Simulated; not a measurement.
# Al2Te3: one candidate structure, part 3 of 3

Where does Al2Te3 go from the start given, structure listed in a database for this formula (R3, No. 146)?

DFT PBE, scalar-relativistic, plane waves, PAW. Earlier steps stand in the parts before.

## 4. Changing settings: accuracy medium

File input.yaml:

```yaml
crystal:
  lattice:
    - [3.6620999214, 2.1143143754, 7.0795924044]
    - [-3.6620999214, 2.1143143754, 7.0795924044]
    - [0.0, -4.2286287509, 7.0795924044]
  atoms:
    - { symbol: Al, position: [0.501567771, 0.8444613478, 0.184286982] }
    - { symbol: Al, position: [0.6426354763, 0.6426354763, 0.6426354763] }
    - { symbol: Al, position: [0.184286982, 0.501567771, 0.8444613478] }
    - { symbol: Al, position: [0.8444613478, 0.184286982, 0.501567771] }
    - { symbol: Te, position: [0.6346945964, 0.9784542179, 0.2746885847] }
    - { symbol: Te, position: [0.7856247507, 0.7856247507, 0.7856247507] }
    - { symbol: Te, position: [0.2746885847, 0.6346945964, 0.9784542179] }
    - { symbol: Te, position: [0.4527017003, 0.4527017003, 0.4527017003] }
    - { symbol: Te, position: [0.9784542179, 0.2746885847, 0.6346945964] }
    - { symbol: Te, position: [0.1175479128, 0.1175479128, 0.1175479128] }
basis:
  ecutwfc: 420
kpoints:
  mp_grid: { grid: [6, 6, 6] }
hamiltonian:
  xc: pbe
scf:
  occupations: { method: gaussian, width: 0.02 }
output:
  forces: true
  eigenvalues: true
  stress: true
accuracy: medium
```

Started as:

```
dft run input.yaml --threads 4 --pin off --max-ram 10240MiB --backend cpu --events-out ev --progress --plain --runs-dir out
```

Output, shortened:

```text
Warning: RAYON_NUM_THREADS=4 ignored (pool sized by the plan → 4); use --threads N
[...]
Pseudopotentials: kind: paw
Pseudopotential: Al, paw, valence charge 3, recommended cutoff 420 eV (normal), Al.paw
Pseudopotential: Te, paw, valence charge 16, recommended cutoff 420 eV (normal), Te.paw
Functional definition: PBE
[...]
Crystal: 10 atoms, lattice volume = 328.897 Å³
[...]
  atom   5  Te    -0.00160271     0.00332639     0.00036619
  atom   6  Te    -0.00000000     0.00000000    -0.00419066
  atom   7  Te    -0.00207938    -0.00305118     0.00036619
  atom   8  Te     0.00000000     0.00000000    -0.00013174
[...]
--- Stress (GPa, compression-positive) ---
        0.015556       0.000000      -0.000000
       -0.000000       0.015556       0.000000
       -0.000000       0.000000      -0.029546
  P = ⅓ Tr σ = 0.0005 GPa (0.005 kbar)
--- Band table (eV; the first three rows and the last of 40) ---
[...]
```

Run time: 15 s. Hardware: 4 threads of Intel Xeon 6975P-C (Granite Rapids), shared host; peak memory 1.1 GiB.

```tsv
run	ending	energy change	pressure (GPa)	gap (eV)	force (eV/Å)	cycles	time
step 3	converged	0	0.0	0.61	0.00	-	2.6 min
variant	converged	0.0 meV/atom	0.0	0.61	0.00	7	15 s
```

The changed input (accuracy level) leaves the energy the same to the digits printed.

## 5. Results

The summary covers parts 1 to 3. Changes of volume or cell count from the first structure of part 1.

Formation energies count from the elements, computed with the same settings in runs not shown here.

| quantity | value |
| --- | --- |
| cell (conventional) | a = 7.324 Å, b = 7.324 Å, c = 21.239 Å, α = 90.00°, β = 90.00°, γ = 120.00° |
| space group | R3 (No. 146) |
| volume | 32.89 Å³/atom |
| gap on the mesh | 0.61 eV |
| formation energy from the elements | -0.380 eV/atom |

The space group stayed R3, and from the first guess the volume went from 33.44 to 32.89 Å³/atom. With -0.38 eV/atom it lies under the elements, which doesn't yet make it stable against other compounds of them. Spin-orbit coupling is left out, which matters for the bands of Te.

The gaps are Kohn-Sham values of a semilocal functional, not quasiparticle or optical gaps. Such gaps usually fall short of the measured ones; spin-orbit coupling, left out here, narrows gaps with Te, so the two errors partly cancel.
